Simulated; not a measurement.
# CH5BFN: one molecule under many settings, part 2 of 2

Gaussian basis; the settings change from run to run. Earlier steps stand in the parts before.

## 7. HSE06/ANO-RCC-VTZP

This run has multiplicity 3, the search for lower states set to full.

in.yaml reads:

```yaml
crystal:
  periodic: [false, false, false]
  atoms:
    - {symbol: B, position_ang: [-0.136864, 1.057865, -0.508429]}
    - {symbol: C, position_ang: [0.128713, -0.438495, -0.219877]}
    - {symbol: N, position_ang: [0.086460, -1.036325, 0.940331]}
    - {symbol: F, position_ang: [0.440065, -1.286699, -1.175421]}
    - {symbol: H, position_ang: [-1.033288, 1.073754, -1.331110]}
    - {symbol: H, position_ang: [-0.405447, 1.619434, 0.531603]}
    - {symbol: H, position_ang: [0.877293, 1.463538, -1.045587]}
    - {symbol: H, position_ang: [0.275361, -2.022117, 1.046418]}
    - {symbol: H, position_ang: [-0.143695, -0.477054, 1.744871]}
basis:
  gaussian: {orbitals: ANO-RCC-VTZP}
magnetization: {spin_polarized: true, initial_magnetization: 2}
hamiltonian: {xc: {name: HSE06}}
scf: {lower_state_search: full}
output: {forces: true}
```

Launch:

```bash
$ dft run in.yaml --threads 2 --pin off --events-out ev --progress --plain --max-ram 4352MiB
```

The program printed:

```text
Functional definition: HSE06
  name "HSE06"
  cite "Heyd, Scuseria & Ernzerhof, J. Chem. Phys. 118, 8207 (2003) doi:10.1063/1.1564060"
  cite "Krukau, Vydrov, Izmaylov & Scuseria, J. Chem. Phys. 125, 224106 (2006) doi:10.1063/1.2404663"
  cite "Heyd & Scuseria, J. Chem. Phys. 120, 7274 (2004) doi:10.1063/1.1668634"
  cite "Ernzerhof & Perdew, J. Chem. Phys. 109, 3313 (1998) doi:10.1063/1.476928"
  cite "Perdew, Burke & Ernzerhof, Phys. Rev. Lett. 77, 3865 (1996) doi:10.1103/PhysRevLett.77.3865"
  parent pbe
  parameter a = 0.25
  parameter omega = 0.11/bohr
  # The whole range is PBE's own exchange, as in plane waves. The composition of these papers is wPBEh.
  exchange = pbe_x - a*pbe_x_sr(omega) + a*exact_x_sr(omega)
  correlation = pbe_c
1240 factors; their error is unknown
102 factors; integrals over basis functions are off by at most 8.3e-7 eV
mean field evaluation 1: about -5985.2845 eV, gradient 4.5e1 eV
mean field evaluation 2: about -5966.8198 eV, gradient 7.8e1 eV
mean field evaluation 4: about -5992.6263 eV, gradient 2.1e1 eV
mean field evaluation 8: about -5995.3822 eV, gradient 4.2e-1 eV
mean field evaluation 16: about -5995.3922 eV, gradient 1.1e-2 eV
mean field evaluation 32: about -5995.3922 eV, gradient 1.6e-5 eV
mean field evaluation 64: about -5981.8974 eV, gradient 3.1e1 eV
mean field evaluation 96: about -5993.5372 eV, gradient 8.0e-1 eV
mean field evaluation 128: about -5995.3922 eV, gradient 7.7e-3 eV
mean field evaluation 160: about -5995.3922 eV, gradient 1.0e-3 eV
mean field evaluation 192: about -5995.3922 eV, gradient 2.7e-3 eV
mean field evaluation 224: about -5994.9904 eV, gradient 2.6e0 eV
mean field evaluation 256: about -5995.3922 eV, gradient 6.3e-3 eV
mean field evaluation 288: about -5995.3922 eV, gradient 1.1e-3 eV
mean field evaluation 320: about -5995.3922 eV, gradient 6.1e-4 eV
mean field -5995.39221865 eV, -220.3266002127 hartree, gradient 1.7e-5 eV, S^2 2.012558; 15 other end points of the search recorded, 0 dependent functions left out
the calculation of the forces begins
reference -5995.39229594 eV, -220.3266030528 hartree; 17, 15 occupied and 173, 175 virtual orbitals, 1240 factors
Total energy: -5995.39229594 eV, -220.3266030528 hartree
Relativity: scalar
Atom 0 at    -0.136864     1.057865    -0.508429 Å, force    -0.159857    -2.124532     3.495783 eV/Å
Atom 1 at     0.128713    -0.438495    -0.219877 Å, force    -0.289536     3.402090    -2.760056 eV/Å
Atom 2 at     0.086460    -1.036325     0.940331 Å, force    -0.236584    -2.072358     4.685732 eV/Å
Atom 3 at     0.440065    -1.286699    -1.175421 Å, force     0.564436    -1.530867    -1.750762 eV/Å
Atom 4 at    -1.033288     1.073754    -1.331110 Å, force    -0.214217     1.107657    -1.789629 eV/Å
Atom 5 at    -0.405447     1.619434     0.531603 Å, force     0.019877     0.140738    -0.291415 eV/Å
Atom 6 at     0.877293     1.463538    -1.045587 Å, force     0.313618     1.205400    -1.728258 eV/Å
Atom 7 at     0.275361    -2.022117     1.046418 Å, force    -0.055109     0.171536     0.088369 eV/Å
Atom 8 at    -0.143695    -0.477054     1.744871 Å, force     0.057372    -0.299663     0.050235 eV/Å
Dipole moment:    -0.016455    -0.257344     0.517921 e Å
```

Run time: 80 s. Hardware: 2 threads of Arm Neoverse V1, shared host; peak memory 0.88 GiB.

Largest force 5.129 eV/Å, dipole 2.78 D, ⟨S²⟩ 2.013.

## 8. rPW86-PBE/6-31++G**

This run has rVV10 dispersion.

Edit in.yaml of step 7 so:

```diff
@@ -13,6 +13,4 @@
 basis:
-  gaussian: {orbitals: ANO-RCC-VTZP}
-magnetization: {spin_polarized: true, initial_magnetization: 2}
-hamiltonian: {xc: {name: HSE06}}
-scf: {lower_state_search: full}
+  gaussian: {orbitals: "6-31++G**"}
+hamiltonian: {xc: {name: rPW86-PBE}, dispersion: rvv10}
 output: {forces: true}
```

The command is unchanged.

The program printed, shortened:

```text
Functional definition: rPW86-PBE+rVV10
  name "rPW86-PBE+rVV10"
  cite "Murray, Lee & Langreth, J. Chem. Theory Comput. 5, 2754 (2009) doi:10.1021/ct900365q"
  cite "Perdew, Burke & Ernzerhof, Phys. Rev. Lett. 77, 3865 (1996) doi:10.1103/PhysRevLett.77.3865"
  cite "Vydrov & Van Voorhis, J. Chem. Phys. 133, 244103 (2010) doi:10.1063/1.3521275"
  cite "Sabatini, Gorni & de Gironcoli, Phys. Rev. B 87, 041108(R) (2013) doi:10.1103/PhysRevB.87.041108"
  parent "pbe"
[...]
1035 factors; their error is unknown
[...]
mean field -6009.87562323 eV, -220.8588555136 hartree, gradient 5.9e-6 eV, S^2 0.000000; 0 other end points of the search recorded, 0 dependent functions left out
[...]
reference -6009.87578658 eV, -220.8588615166 hartree; 16, 16 occupied and 90, 90 virtual orbitals, 1035 factors
Total energy: -6009.87578658 eV, -220.8588615166 hartree
Atom 0 at    -0.136864     1.057865    -0.508429 Å, force    -0.007177     0.010925     0.033906 eV/Å
Atom 1 at     0.128713    -0.438495    -0.219877 Å, force    -0.326915     1.499267     0.128160 eV/Å
Atom 2 at     0.086460    -1.036325     0.940331 Å, force    -0.023555    -0.385525     0.715851 eV/Å
Atom 3 at     0.440065    -1.286699    -1.175421 Å, force     0.415247    -1.127918    -1.281679 eV/Å
Atom 4 at    -1.033288     1.073754    -1.331110 Å, force    -0.100287     0.064369    -0.123290 eV/Å
Atom 5 at    -0.405447     1.619434     0.531603 Å, force    -0.035129     0.095980     0.104814 eV/Å
Atom 6 at     0.877293     1.463538    -1.045587 Å, force     0.097406     0.104956    -0.094239 eV/Å
Atom 7 at     0.275361    -2.022117     1.046418 Å, force     0.080299    -0.470014     0.119940 eV/Å
Atom 8 at    -0.143695    -0.477054     1.744871 Å, force    -0.099889     0.207960     0.396537 eV/Å
Dipole moment:     0.081290    -0.893200     0.719699 e Å
```

It took 7 s on 2 threads of Arm Neoverse V1, shared host.

Largest force 1.757 eV/Å, dipole 5.52 D.

## 9. PBEsol/def2-TZVP

Options: charge -1, multiplicity 2, restricted open-shell orbitals, atoms shaken by 0.03 Å.

in.yaml reads:

```yaml
crystal:
  periodic: [false, false, false]
  atoms:
    - {symbol: B, position_ang: [-0.170181, 1.047998, -0.491613]}
    - {symbol: C, position_ang: [0.109999, -0.416862, -0.211518]}
    - {symbol: N, position_ang: [0.030531, -1.060877, 0.968699]}
    - {symbol: F, position_ang: [0.436993, -1.281650, -1.162528]}
    - {symbol: H, position_ang: [-1.021720, 1.048409, -1.342670]}
    - {symbol: H, position_ang: [-0.458245, 1.605965, 0.574031]}
    - {symbol: H, position_ang: [0.798012, 1.483604, -1.077150]}
    - {symbol: H, position_ang: [0.287939, -2.024585, 1.030640]}
    - {symbol: H, position_ang: [-0.178953, -0.420958, 1.769236]}
basis:
  gaussian: {orbitals: def2-TZVP}
total_charge: -1
magnetization: {spin_polarized: false, initial_magnetization: 1}
hamiltonian: {xc: {name: PBEsol}}
output: {forces: true}
```

Launched as before.

The program printed, shortened:

```text
Functional definition: PBEsol
  name "PBEsol"
  cite "Perdew et al., Phys. Rev. Lett. 100, 136406 (2008) doi:10.1103/PhysRevLett.100.136406"
  cite "Perdew, Burke & Ernzerhof, Phys. Rev. Lett. 77, 3865 (1996) doi:10.1103/PhysRevLett.77.3865"
  parent pbesol
[...]
880 factors; their error is unknown
[...]
mean field -5973.26478206 eV, -219.5134319165 hartree, gradient 4.3e-6 eV, S^2 0.750000; 4 other end points of the search recorded, 0 dependent functions left out
[...]
reference -5973.26482443 eV, -219.5134334735 hartree; 17, 16 occupied and 137, 138 virtual orbitals, 880 factors
Total energy: -5973.26482443 eV, -219.5134334735 hartree
Atom 0 at    -0.170181     1.047998    -0.491613 Å, force     0.170595     0.043826     0.057495 eV/Å
Atom 1 at     0.109999    -0.416862    -0.211518 Å, force    -0.292403     1.587521     0.160030 eV/Å
Atom 2 at     0.030531    -1.060877     0.968699 Å, force    -1.231315     0.449205     2.796545 eV/Å
Atom 3 at     0.436993    -1.281650    -1.162528 Å, force     0.761824    -1.839159    -2.101361 eV/Å
Atom 4 at    -1.021720     1.048409    -1.342670 Å, force    -1.054599     0.527126    -0.512848 eV/Å
Atom 5 at    -0.458245     1.605965     0.574031 Å, force    -0.055636     0.239243    -0.071088 eV/Å
Atom 6 at     0.798012     1.483604    -1.077150 Å, force     0.746612     0.841695    -0.206760 eV/Å
Atom 7 at     0.287939    -2.024585     1.030640 Å, force     0.445876    -0.654100     0.538104 eV/Å
Atom 8 at    -0.178953    -0.420958     1.769236 Å, force     0.509047    -1.195357    -0.660116 eV/Å
Dipole moment:     0.168792    -1.190064     0.537452 e Å
```

Run time: 7.5 s. Hardware: 2 threads of Arm Neoverse V1, shared host.

Largest force 3.088 eV/Å.

## 10. B2PLYP/aug-pcseg-2

This run has multiplicity 3, atoms shaken by 0.08 Å.

in.yaml reads:

```yaml
crystal:
  periodic: [false, false, false]
  atoms:
    - {symbol: B, position_ang: [-0.091731, 1.030600, -0.417246]}
    - {symbol: C, position_ang: [0.211960, -0.604344, -0.128152]}
    - {symbol: N, position_ang: [0.066903, -0.963076, 1.106064]}
    - {symbol: F, position_ang: [0.523933, -1.202294, -1.232254]}
    - {symbol: H, position_ang: [-1.035799, 1.025816, -1.394753]}
    - {symbol: H, position_ang: [-0.366317, 1.632879, 0.603451]}
    - {symbol: H, position_ang: [0.804066, 1.394215, -1.012929]}
    - {symbol: H, position_ang: [0.316837, -2.121790, 0.972572]}
    - {symbol: H, position_ang: [-0.317212, -0.347937, 1.811233]}
basis:
  gaussian: {orbitals: aug-pcseg-2}
magnetization: {spin_polarized: true, initial_magnetization: 2}
hamiltonian: {xc: {name: B2PLYP}}
```

Launched as before.

The program printed, shortened:

```text
Functional definition: B2PLYP
  name "B2PLYP"
  cite "Grimme, J. Chem. Phys. 124, 034108 (2006) doi:10.1063/1.2148954"
  cite "Becke, Phys. Rev. A 38, 3098 (1988) doi:10.1103/PhysRevA.38.3098"
  cite "Lee, Yang & Parr, Phys. Rev. B 37, 785 (1988) doi:10.1103/PhysRevB.37.785"
[...]
1831 factors; integrals over basis functions are off by at most 6.6e-4 eV
[...]
mean field -5985.60056558 eV, -219.9667635991 hartree, gradient 3.7e-6 eV, S^2 2.018742; 2 other end points of the search recorded, 0 dependent functions left out
4 core orbitals not correlated: weight in the atoms' cores, before any rotation towards them, 1.000 or more for the frozen orbitals, at most 0.000 for the correlated occupied ones
reference -5985.60076532 eV, -219.9667709397 hartree; 13, 11 occupied and 282, 284 virtual orbitals, 1831 factors
second order -23.65863642 eV of doubles, -0.00000000 eV of singles
Total energy: -5991.98859716 eV, -220.2015194298 hartree
```

Run time: 67 s. Hardware: 2 threads of Arm Neoverse V1, shared host; peak memory 1.4 GiB.

⟨S²⟩ 2.019.

## 11. All runs side by side

```
              level  charge  multiplicity  geometry  functions  energy (eV)   time
      B3LYP/cc-pVTZ       1             2   relaxed        190    -5993.163   15 s
B2GP-PLYP/6-31++G**       0             1   relaxed        106    -5993.980  2.5 s
     PBE0/def2-TZVP       0             1   relaxed        154    -5996.853    2 s
       SVWN5/STO-3G       0             1   relaxed         25    -5871.810  0.6 s
  LC-wPBE/def2-TZVP       0             1   relaxed        154    -5999.736   12 s
 HSE06/ANO-RCC-VTZP       0             3   relaxed        190    -5995.392   80 s
rPW86-PBE/6-31++G**       0             1   relaxed        106    -6009.876    7 s
   PBEsol/def2-TZVP      -1             2    shaken        154    -5973.265  7.5 s
 B2PLYP/aug-pcseg-2       0             3    shaken        299    -5991.989   67 s
```

## 12. Outcome

This closing draws on all 2 parts.

| quantity | value |
| --- | --- |
| runs | 9 |
| quickest | SVWN5/STO-3G, 0.6 s |
| slowest | HSE06/ANO-RCC-VTZP, 80 s |
| spread of total energies, same state and geometry | 138.1 eV |
| dipole, same state and geometry | 5.52 to 5.92 D |

In words: Run time spans a factor of 133, from SVWN5/STO-3G to HSE06/ANO-RCC-VTZP. The jobs differ in tasks and options as well as level. Total energies at one charge and spin differ by 138 eV between levels, so only differences within one level mean anything. At the PBE0-D4/def2-TZVP geometry and in the same state, runs without warnings or point charges leave forces up to 4.11 eV/Å (SVWN5/STO-3G). At that geometry and state the dipole changes by 7 % between the lowest and highest value.
